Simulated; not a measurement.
**ClH6NSi2: a spread of methods and bases**

Aim: run ClH6NSi2 under a spread of inputs, and see what each costs and gives.

Method: the settings change from run to run; program: unnamed code, Gaussian basis.

## 1. The relaxed structure

The structure was relaxed beforehand with PBE0-D4 in a triple-zeta def2 set.

SMILES `N[SiH2][SiH2]Cl`, 10 atoms, charge 0, spin multiplicity 1.

Atoms are counted from 1 here; the program's logs count them from 0.

Bond lengths: N1–Si2 1.719 Å, N1–H5 1.008 Å, N1–H6 1.007 Å, Si2–Si3 2.342 Å, Si2–H7 1.488 Å, Si2–H8 1.495 Å, Si3–Cl4 2.076 Å, Si3–H9 1.485 Å, Si3–H10 1.485 Å. Angles: Si2–N1–H5 118.9°, Si2–N1–H6 120.6°, H5–N1–H6 111.2°, N1–Si2–Si3 105.7°, N1–Si2–H7 108.8°, N1–Si2–H8 116.4°, Si3–Si2–H7 110.9°, Si3–Si2–H8 108.2°, H7–Si2–H8 106.9°, Si2–Si3–Cl4 106.4°, Si2–Si3–H9 113.3°, Si2–Si3–H10 113.6°, Cl4–Si3–H9 107.0°, Cl4–Si3–H10 107.3°, H9–Si3–H10 108.9°.

## 2. B3LYP5/def2-TZVP

Set apart from the defaults: multiplicity 3, atoms shaken by 0.03 Å.

Input file in.yaml:

```yaml
crystal:
  periodic: [false, false, false]
  atoms:
    - {symbol: N, position_ang: [-1.517730, 0.839689, -0.279006]}
    - {symbol: Si, position_ang: [0.141104, 0.558797, -0.736107]}
    - {symbol: Si, position_ang: [1.086456, -0.797214, 0.887075]}
    - {symbol: Cl, position_ang: [-0.275010, -2.347851, 1.253991]}
    - {symbol: H, position_ang: [-2.013638, 0.053047, -0.017160]}
    - {symbol: H, position_ang: [-2.064259, 1.535280, -0.760615]}
    - {symbol: H, position_ang: [0.837810, 1.880326, -0.795653]}
    - {symbol: H, position_ang: [0.342263, -0.118589, -2.127969]}
    - {symbol: H, position_ang: [1.256658, -0.076097, 2.180182]}
    - {symbol: H, position_ang: [2.310103, -1.488531, 0.437660]}
basis:
  gaussian: {orbitals: def2-TZVP}
magnetization: {spin_polarized: true, initial_magnetization: 2}
hamiltonian: {xc: {name: B3LYP5}}
```

Started as:

```sh
dft run in.yaml --threads 2 --pin off --events-out ev --progress --plain --max-ram 4352MiB
```

Log:

```text
Functional definition: B3LYP5
  name "B3LYP5"
  cite "Stephens, Devlin, Chabalowski & Frisch, J. Phys. Chem. 98, 11623 (1994) doi:10.1021/j100096a001"
  cite "Becke, Phys. Rev. A 38, 3098 (1988) doi:10.1103/PhysRevA.38.3098"
  cite "Lee, Yang & Parr, Phys. Rev. B 37, 785 (1988) doi:10.1103/PhysRevB.37.785"
  cite "Vosko, Wilk & Nusair, Can. J. Phys. 58, 1200 (1980) doi:10.1139/p80-159"
  parameter a0 = 0.2
  parameter ax = 0.72
  parameter ac = 0.81
  exchange = (1 - a0 - ax)*slater_x + ax*b88_x + a0*exact_x
  correlation = (1 - ac)*vwn5_c + ac*lyp_c
1204 factors; their error is unknown
mean field evaluation 1: about -29850.3395 eV, gradient 4.7e1 eV
mean field evaluation 2: about -29817.6775 eV, gradient 8.5e1 eV
mean field evaluation 4: about -29857.8145 eV, gradient 1.7e1 eV
mean field evaluation 8: about -29859.7318 eV, gradient 1.7e-1 eV
mean field evaluation 16: about -29859.8108 eV, gradient 9.3e-3 eV
mean field evaluation 32: about -29859.7068 eV, gradient 1.4e0 eV
mean field -29859.81081337 eV, -1097.3278076845 hartree, gradient 3.6e-5 eV, S^2 2.006558; 6 other end points of the search recorded, 0 dependent functions left out
reference -29859.81111433 eV, -1097.3278187448 hartree; 30, 28 occupied and 148, 150 virtual orbitals, 1204 factors
Total energy: -29859.81111433 eV, -1097.3278187448 hartree
```

Wall time 14 s (2 threads of Arm Neoverse V1, shared host); peak memory 0.57 GiB.

⟨S²⟩ 2.007.

## 3. B97/def2-mTZVP

Input file in.yaml:

```yaml
crystal:
  periodic: [false, false, false]
  atoms:
    - {symbol: N, position_ang: [-1.495793, 0.818167, -0.284518]}
    - {symbol: Si, position_ang: [0.132335, 0.560347, -0.770305]}
    - {symbol: Si, position_ang: [1.071266, -0.819573, 0.871908]}
    - {symbol: Cl, position_ang: [-0.311523, -2.325320, 1.231217]}
    - {symbol: H, position_ang: [-2.043688, 0.029913, 0.023216]}
    - {symbol: H, position_ang: [-2.070060, 1.499202, -0.754657]}
    - {symbol: H, position_ang: [0.829836, 1.873964, -0.823536]}
    - {symbol: H, position_ang: [0.333814, -0.092683, -2.100521]}
    - {symbol: H, position_ang: [1.300767, -0.123056, 2.162969]}
    - {symbol: H, position_ang: [2.336245, -1.472260, 0.447128]}
basis:
  gaussian: {orbitals: def2-mTZVP}
hamiltonian: {xc: {name: B97}}
output: {forces: true}
```

Same command.

Log, cut to the lines that bear on the results:

```text
Functional definition: B97
  name "B97"
  cite "Becke, J. Chem. Phys. 107, 8554 (1997) doi:10.1063/1.475007"
[...]
      + integral(e_c_pw_opposite_spin*poly(b97_u_opposite, cos0, cos1, cos2))
922 factors; integrals over basis functions are off by at most 1.2e-3 eV
[...]
mean field -29864.00076032 eV, -1097.4817853950 hartree, gradient 5.8e-5 eV, S^2 0.000000; 0 other end points of the search recorded, 0 dependent functions left out
[...]
reference -29864.00078889 eV, -1097.4817864448 hartree; 29, 29 occupied and 74, 74 virtual orbitals, 922 factors
Total energy: -29864.00078889 eV, -1097.4817864448 hartree
Atom 0 at    -1.495793     0.818167    -0.284518 Å, force    -0.083394     0.070159     0.133988 eV/Å
Atom 1 at     0.132335     0.560347    -0.770305 Å, force     0.292597     0.055887    -0.194754 eV/Å
Atom 2 at     1.071266    -0.819573     0.871908 Å, force     0.323816     0.211120     0.017511 eV/Å
Atom 3 at    -0.311523    -2.325320     1.231217 Å, force    -0.292853    -0.368965     0.110439 eV/Å
Atom 4 at    -2.043688     0.029913     0.023216 Å, force    -0.165182    -0.111246     0.041512 eV/Å
Atom 5 at    -2.070060     1.499202    -0.754657 Å, force    -0.148828     0.119197    -0.073238 eV/Å
Atom 6 at     0.829836     1.873964    -0.823536 Å, force     0.009572     0.000299    -0.011086 eV/Å
Atom 7 at     0.333814    -0.092683    -2.100521 Å, force     0.029384    -0.000597    -0.021395 eV/Å
Atom 8 at     1.300767    -0.123056     2.162969 Å, force     0.021754     0.004037    -0.009922 eV/Å
Atom 9 at     2.336245    -1.472260     0.447128 Å, force     0.013135     0.020109     0.006945 eV/Å
Dipole moment:    -0.068941     0.283533    -0.206571 e Å
```

Wall time 6 s (2 threads of Arm Neoverse V1, shared host).

Largest force 0.484 eV/Å, dipole 1.72 D.

## 4. SPW92/aug-cc-pVDZ

in.yaml: that of step 3 with these lines changed.

```diff
@@ -14,4 +14,3 @@
 basis:
-  gaussian: {orbitals: def2-mTZVP}
-hamiltonian: {xc: {name: B97}}
-output: {forces: true}
+  gaussian: {orbitals: aug-cc-pVDZ}
+hamiltonian: {xc: {name: SPW92}}
```

The command is unchanged.

Log:

```text
Functional definition: SPW92
  name "SPW92"
  cite "Dirac, Proc. Camb. Phil. Soc. 26, 376 (1930) doi:10.1017/S0305004100016108"
  cite "Slater, Phys. Rev. 81, 385 (1951) doi:10.1103/PhysRev.81.385"
  cite "Perdew & Wang, Phys. Rev. B 45, 13244 (1992) doi:10.1103/PhysRevB.45.13244"
  exchange = slater_x
  correlation = pw_c
1611 factors; their error is unknown
mean field evaluation 1: about -29739.4172 eV, gradient 7.2e1 eV
mean field evaluation 2: about -29670.6225 eV, gradient 1.4e2 eV
mean field evaluation 4: about -29749.9660 eV, gradient 1.3e1 eV
mean field evaluation 8: about -29750.4329 eV, gradient 1.1e-1 eV
mean field evaluation 16: about -29750.3512 eV, gradient 2.2e-4 eV
mean field -29750.35116406 eV, -1093.3052397668 hartree, gradient 5.2e-5 eV, S^2 0.000000; 0 other end points of the search recorded, 0 dependent functions left out
reference -29750.35124740 eV, -1093.3052428297 hartree; 29, 29 occupied and 129, 129 virtual orbitals, 1611 factors
Total energy: -29750.35124740 eV, -1093.3052428297 hartree
```

It took 2 s on 2 threads of Arm Neoverse V1, shared host.

## 5. RPA/cc-pVTZ-DK

Options: charge -1, multiplicity 2, restricted open-shell orbitals, atoms shaken by 0.08 Å, a point charge of 0.50 e beside it.

Input file in.yaml:

```yaml
crystal:
  periodic: [false, false, false]
  atoms:
    - {symbol: N, position_ang: [-1.423358, 0.900082, -0.323633]}
    - {symbol: Si, position_ang: [0.218754, 0.436622, -0.775721]}
    - {symbol: Si, position_ang: [1.042047, -0.764442, 0.914134]}
    - {symbol: Cl, position_ang: [-0.327341, -2.480851, 1.197528]}
    - {symbol: H, position_ang: [-1.937882, 0.016080, 0.039915]}
    - {symbol: H, position_ang: [-2.075440, 1.651887, -0.859347]}
    - {symbol: H, position_ang: [0.740729, 1.769240, -0.777939]}
    - {symbol: H, position_ang: [0.180393, -0.242665, -2.119659]}
    - {symbol: H, position_ang: [1.399159, -0.246003, 2.171700]}
    - {symbol: H, position_ang: [2.360289, -1.434716, 0.537514]}
basis:
  gaussian: {orbitals: cc-pVTZ-DK, point_charges: [{charge: 0.50, position_ang: [6.752, -0.010, -0.409]}]}
total_charge: -1
magnetization: {spin_polarized: false, initial_magnetization: 1}
hamiltonian: {xc: {name: HF}}
correlation: {method: rpa}
```

Launched as before.

Log:

```text
Functional definition: HF
  name "HF"
  cite "Fock, Z. Phys. 61, 126 (1930) doi:10.1007/BF01340294"
  parent pbe
  exchange = exact_x
  correlation = 0
1243 factors; integrals over basis functions are off by at most 9.1e-4 eV
mean field evaluation 1: about -29876.5391 eV, gradient 2.5e1 eV
mean field evaluation 2: about -29876.5594 eV, gradient 2.5e1 eV
mean field evaluation 4: about -29878.9799 eV, gradient 3.6e0 eV
mean field evaluation 8: about -29879.0779 eV, gradient 1.8e-1 eV
mean field evaluation 16: about -29879.0812 eV, gradient 2.1e-6 eV
mean field -29879.08123632 eV, -1098.0359826661 hartree, gradient 2.1e-6 eV, S^2 0.750000; 4 other end points of the search recorded, 0 dependent functions left out
mean field evaluation 32: about -29878.5172 eV, gradient 9.6e0 eV
16 core orbitals not correlated: weight in the atoms' cores, before any rotation towards them, 1.000 or more for the frozen orbitals, at most 0.000 for the correlated occupied ones
reference -29879.08123632 eV, -1098.0359826661 hartree; 14, 13 occupied and 186, 187 virtual orbitals, 1243 factors
Total energy: -29902.13900570 eV, -1098.8833400617 hartree
Relativity: scalar
```

Run time: 22 s. Hardware: 2 threads of Arm Neoverse V1, shared host; peak memory 0.6 GiB.

## 6. r2SCANh/6-31G

Options: D3(BJ) with three-body dispersion, high accuracy, the search for lower states set to off.

Input file in.yaml:

```yaml
crystal:
  periodic: [false, false, false]
  atoms:
    - {symbol: N, position_ang: [-1.495793, 0.818167, -0.284518]}
    - {symbol: Si, position_ang: [0.132335, 0.560347, -0.770305]}
    - {symbol: Si, position_ang: [1.071266, -0.819573, 0.871908]}
    - {symbol: Cl, position_ang: [-0.311523, -2.325320, 1.231217]}
    - {symbol: H, position_ang: [-2.043688, 0.029913, 0.023216]}
    - {symbol: H, position_ang: [-2.070060, 1.499202, -0.754657]}
    - {symbol: H, position_ang: [0.829836, 1.873964, -0.823536]}
    - {symbol: H, position_ang: [0.333814, -0.092683, -2.100521]}
    - {symbol: H, position_ang: [1.300767, -0.123056, 2.162969]}
    - {symbol: H, position_ang: [2.336245, -1.472260, 0.447128]}
basis:
  gaussian: {orbitals: 6-31G}
hamiltonian: {xc: {name: r2SCANh}, dispersion: d3bjatm}
accuracy: high
scf: {lower_state_search: off}
output: {forces: true}
```

Launched as before.

Log, cut to the lines that bear on the results:

```text
Functional definition: r2SCANh
  name "r2SCANh"
  cite "Bursch, Neugebauer, Ehlert & Grimme, J. Chem. Phys. 156, 134105 (2022) doi:10.1063/5.0086040"
  cite "Furness, Kaplan, Ning, Perdew & Sun, J. Phys. Chem. Lett. 11, 8208 (2020) doi:10.1021/acs.jpclett.0c02405"
  cite "Furness, Kaplan, Ning, Perdew & Sun, J. Phys. Chem. Lett. 11, 9248 (2020) doi:10.1021/acs.jpclett.0c03077"
  parent r2scan
[...]
1503 factors; integrals over basis functions are off by at most 3.6e-9 eV
[...]
mean field -29859.59796153 eV, -1097.3199855236 hartree, gradient 2.8e-8 eV, S^2 0.000000; 0 other end points of the search recorded, 0 dependent functions left out
[...]
reference -29859.59796232 eV, -1097.3199855528 hartree; 29, 29 occupied and 31, 31 virtual orbitals, 1503 factors
Total energy: -29859.67544791 eV, -1097.3228330957 hartree
[...]
Atom 1 at     0.132335     0.560347    -0.770305 Å, force     1.255294    -0.024367    -0.206962 eV/Å
Atom 2 at     1.071266    -0.819573     0.871908 Å, force     1.293793     1.503311    -0.409771 eV/Å
Atom 3 at    -0.311523    -2.325320     1.231217 Å, force    -1.511617    -1.661124     0.410448 eV/Å
Atom 4 at    -2.043688     0.029913     0.023216 Å, force    -0.083325    -0.023561     0.295708 eV/Å
Atom 5 at    -2.070060     1.499202    -0.754657 Å, force    -0.033152     0.252899     0.137785 eV/Å
Atom 6 at     0.829836     1.873964    -0.823536 Å, force     0.163144     0.202781    -0.000103 eV/Å
Atom 7 at     0.333814    -0.092683    -2.100521 Å, force     0.076027    -0.155263    -0.270658 eV/Å
Atom 8 at     1.300767    -0.123056     2.162969 Å, force     0.045879     0.126416     0.194543 eV/Å
Atom 9 at     2.336245    -1.472260     0.447128 Å, force     0.221514    -0.092943    -0.070779 eV/Å
Dipole moment:     0.038108     0.394569    -0.279813 e Å
Checks for a lower state left out: stability, starts, cluster_reference, orbital_swaps, neighbouring_geometries, increment
```

Wall time 7 s (2 threads of Arm Neoverse V1, shared host).

Largest force 2.283 eV/Å, dipole 2.33 D.

## 7. MP2/6-31++G**

Options: charge +1, multiplicity 2, a grid of angular degree 23, the search for lower states set to full.

in.yaml: that of step 6 with these lines changed.

```diff
@@ -14,6 +14,7 @@
 basis:
-  gaussian: {orbitals: 6-31G}
-hamiltonian: {xc: {name: r2SCANh}, dispersion: d3bjatm}
-accuracy: high
-scf: {lower_state_search: off}
-output: {forces: true}
+  gaussian: {orbitals: "6-31++G**", final_grid: {core_spheres: 8, valence_spheres: 7, degree: 23}}
+total_charge: 1
+magnetization: {spin_polarized: true, initial_magnetization: 1}
+hamiltonian: {xc: {name: HF}}
+correlation: {method: mp2}
+scf: {lower_state_search: full}
```

Launched as before.

Log, cut to the lines that bear on the results:

```text
Functional definition: HF
  name "HF"
  cite "Fock, Z. Phys. 61, 126 (1930) doi:10.1007/BF01340294"
  parent pbe
[...]
1090 factors; integrals over basis functions are off by at most 1.2e-3 eV
[...]
mean field -29796.94415948 eV, -1095.0175007667 hartree, gradient 3.1e-6 eV, S^2 0.764892; 6 other end points of the search recorded, 0 dependent functions left out
16 core orbitals not correlated: weight in the atoms' cores, before any rotation towards them, 1.000 or more for the frozen orbitals, at most 0.000 for the correlated occupied ones
reference -29796.94415948 eV, -1095.0175007667 hartree; 13, 12 occupied and 95, 96 virtual orbitals, 1090 factors
second order -12.25740926 eV of doubles, -0.00000000 eV of singles
Total energy: -29809.20156873 eV, -1095.4679522485 hartree
```

Run time: 8 s. Hardware: 2 threads of Arm Neoverse V1, shared host; peak memory 0.34 GiB.

⟨S²⟩ 0.765.

## 8. CAM-B3LYP/6-31G*

Options: charge +1, multiplicity 2, density fitting with cc-pVTZ-jkfit, relativity set to scalar.

in.yaml: that of step 7 with these lines changed.

```diff
@@ -14,7 +14,5 @@
 basis:
-  gaussian: {orbitals: "6-31++G**", final_grid: {core_spheres: 8, valence_spheres: 7, degree: 23}}
+  gaussian: {orbitals: "6-31G*", fitting: {mean_field: cc-pVTZ-jkfit}}
 total_charge: 1
 magnetization: {spin_polarized: true, initial_magnetization: 1}
-hamiltonian: {xc: {name: HF}}
-correlation: {method: mp2}
-scf: {lower_state_search: full}
+hamiltonian: {xc: {name: CAM-B3LYP}, pseudopotentials: {relativity: scalar}}
```

Launched as before.

Log, cut to the lines that bear on the results:

```text
Functional definition: CAM-B3LYP
  name "CAM-B3LYP"
  cite "Yanai, Tew & Handy, Chem. Phys. Lett. 393, 51 (2004) doi:10.1016/j.cplett.2004.06.011"
  cite "Iikura, Tsuneda, Yanai & Hirao, J. Chem. Phys. 115, 3540 (2001) doi:10.1063/1.1383587"
  cite "Becke, Phys. Rev. A 38, 3098 (1988) doi:10.1103/PhysRevA.38.3098"
  cite "Lee, Yang & Parr, Phys. Rev. B 37, 785 (1988) doi:10.1103/PhysRevB.37.785"
  cite "Vosko, Wilk & Nusair, Can. J. Phys. 58, 1200 (1980) doi:10.1139/p80-159"
[...]
  # Exact exchange under (alpha + beta erf(omega r))/r, Becke's under what is left of 1/r.
[...]
622 factors; integrals over basis functions are off by at most 1.6e-1 eV
622 factors; integrals over basis functions are off by at most 4.4e-7 eV
[...]
mean field -29920.36522105 eV, -1099.5531411217 hartree, gradient 4.8e-5 eV, S^2 0.761018; 4 other end points of the search recorded, 0 dependent functions left out
reference -29920.36534905 eV, -1099.5531458255 hartree; 29, 28 occupied and 55, 56 virtual orbitals, 622 factors
Total energy: -29920.36534905 eV, -1099.5531458255 hartree
Relativity: scalar
```

It took 4.8 s on 2 threads of Arm Neoverse V1, shared host; peak memory 0.29 GiB.

⟨S²⟩ 0.761.

## 9. B3LYP5/pcseg-2

Set apart from the defaults: charge -1, multiplicity 2, high accuracy.

in.yaml: that of step 8 with these lines changed.

```diff
@@ -14,5 +14,7 @@
 basis:
-  gaussian: {orbitals: "6-31G*", fitting: {mean_field: cc-pVTZ-jkfit}}
-total_charge: 1
+  gaussian: {orbitals: pcseg-2}
+total_charge: -1
 magnetization: {spin_polarized: true, initial_magnetization: 1}
-hamiltonian: {xc: {name: CAM-B3LYP}, pseudopotentials: {relativity: scalar}}
+hamiltonian: {xc: {name: B3LYP5}}
+accuracy: high
+output: {forces: true}
```

Same command.

Log, cut to the lines that bear on the results:

```text
Functional definition: B3LYP5
  name "B3LYP5"
  cite "Stephens, Devlin, Chabalowski & Frisch, J. Phys. Chem. 98, 11623 (1994) doi:10.1021/j100096a001"
  cite "Becke, Phys. Rev. A 38, 3098 (1988) doi:10.1103/PhysRevA.38.3098"
  cite "Lee, Yang & Parr, Phys. Rev. B 37, 785 (1988) doi:10.1103/PhysRevB.37.785"
  cite "Vosko, Wilk & Nusair, Can. J. Phys. 58, 1200 (1980) doi:10.1139/p80-159"
[...]
3894 factors; integrals over basis functions are off by at most 2.1e-8 eV
[...]
mean field -29864.79821183 eV, -1097.5110911976 hartree, gradient 5.6e-8 eV, S^2 0.751020; 5 other end points of the search recorded, 0 dependent functions left out
[...]
reference -29864.79825542 eV, -1097.5110927993 hartree; 30, 29 occupied and 186, 187 virtual orbitals, 3894 factors
Total energy: -29864.79825542 eV, -1097.5110927993 hartree
Atom 0 at    -1.495793     0.818167    -0.284518 Å, force    -0.362017     0.270084     0.246354 eV/Å
Atom 1 at     0.132335     0.560347    -0.770305 Å, force     1.170969    -0.512619     0.520900 eV/Å
Atom 2 at     1.071266    -0.819573     0.871908 Å, force     0.782478     1.816033    -1.130904 eV/Å
Atom 3 at    -0.311523    -2.325320     1.231217 Å, force    -1.080716    -1.775975     0.637422 eV/Å
Atom 4 at    -2.043688     0.029913     0.023216 Å, force    -0.056167    -0.215498     0.070842 eV/Å
Atom 5 at    -2.070060     1.499202    -0.754657 Å, force    -0.335285     0.399900    -0.276785 eV/Å
Atom 6 at     0.829836     1.873964    -0.823536 Å, force    -0.321754     0.290706    -0.152440 eV/Å
Atom 7 at     0.333814    -0.092683    -2.100521 Å, force     0.145598     0.022020    -0.130598 eV/Å
Atom 8 at     1.300767    -0.123056     2.162969 Å, force     0.112532     0.020032     0.066824 eV/Å
Atom 9 at     2.336245    -1.472260     0.447128 Å, force    -0.055637    -0.314683     0.148385 eV/Å
Dipole moment:    -0.113379    -0.285405     0.135435 e Å
```

It took 55 s on 2 threads of Arm Neoverse V1, shared host; peak memory 1.6 GiB.

Largest force 2.278 eV/Å, ⟨S²⟩ 0.751.

## 10. r2SCAN50/aug-cc-pVTZ

Options: density fitting with cc-pVTZ-jkfit, a point charge of 2.00 e beside it, D4 dispersion, the search for lower states set to full.

in.yaml: that of step 9 with these lines changed.

```diff
@@ -14,7 +14,4 @@
 basis:
-  gaussian: {orbitals: pcseg-2}
-total_charge: -1
-magnetization: {spin_polarized: true, initial_magnetization: 1}
-hamiltonian: {xc: {name: B3LYP5}}
-accuracy: high
-output: {forces: true}
+  gaussian: {orbitals: aug-cc-pVTZ, fitting: {mean_field: cc-pVTZ-jkfit}, point_charges: [{charge: 2.00, position_ang: [5.511, 0.622, 0.915]}]}
+hamiltonian: {xc: {name: r2SCAN50}, dispersion: d4}
+scf: {lower_state_search: full}
```

The command is unchanged.

Log, cut to the lines that bear on the results:

```text
Functional definition: r2SCAN50
  name "r2SCAN50"
  cite "Bursch, Neugebauer, Ehlert & Grimme, J. Chem. Phys. 156, 134105 (2022) doi:10.1063/5.0086040"
  cite "Furness, Kaplan, Ning, Perdew & Sun, J. Phys. Chem. Lett. 11, 8208 (2020) doi:10.1021/acs.jpclett.0c02405"
  cite "Furness, Kaplan, Ning, Perdew & Sun, J. Phys. Chem. Lett. 11, 9248 (2020) doi:10.1021/acs.jpclett.0c03077"
  parent r2scan
[...]
622 factors; integrals over basis functions are off by at most 7.4e-1 eV
[...]
mean field -29866.42225994 eV, -1097.5707738645 hartree, gradient 3.5e-5 eV, S^2 0.000000; 1 other end points of the search recorded, 0 dependent functions left out
reference -29866.42227622 eV, -1097.5707744629 hartree; 29, 29 occupied and 305, 305 virtual orbitals, 622 factors
Total energy: -29866.50266388 eV, -1097.5737286552 hartree
```

Run time: 41 s. Hardware: 2 threads of Arm Neoverse V1, shared host; peak memory 0.73 GiB.

## 11. The runs in one table

```
               level  charge  multiplicity               geometry  functions  energy (eV)   time
    B3LYP5/def2-TZVP       0             3                 shaken        178   -29859.811   14 s
      B97/def2-mTZVP       0             1                relaxed        103   -29864.001    6 s
   SPW92/aug-cc-pVDZ       0             1                relaxed        158   -29750.351    2 s
      RPA/cc-pVTZ-DK      -1             2   shaken, point charge        216   -29902.139   22 s
       r2SCANh/6-31G       0             1                relaxed         60   -29859.675    7 s
       MP2/6-31++G**       1             2                relaxed        124   -29809.202    8 s
    CAM-B3LYP/6-31G*       1             2                relaxed         84   -29920.365  4.8 s
      B3LYP5/pcseg-2      -1             2                relaxed        216   -29864.798   55 s
r2SCAN50/aug-cc-pVTZ       0             1  relaxed, point charge        334   -29866.503   41 s
```

## 12. What came out

| quantity | value |
| --- | --- |
| runs | 9 |
| quickest | SPW92/aug-cc-pVDZ, 2 s |
| slowest | B3LYP5/pcseg-2, 55 s |
| spread of total energies, same state and geometry | 113.6 eV |
| dipole, same state and geometry | 1.72 to 2.33 D |

What this shows: Run time spans a factor of 27, from SPW92/aug-cc-pVDZ to B3LYP5/pcseg-2. The jobs differ in tasks and options as well as level. The totals spread over 114 eV; they can't be compared across methods or bases. At the PBE0-D4/def2-TZVP geometry and in the same state, runs without warnings or point charges leave forces up to 2.28 eV/Å (r2SCANh/6-31G).
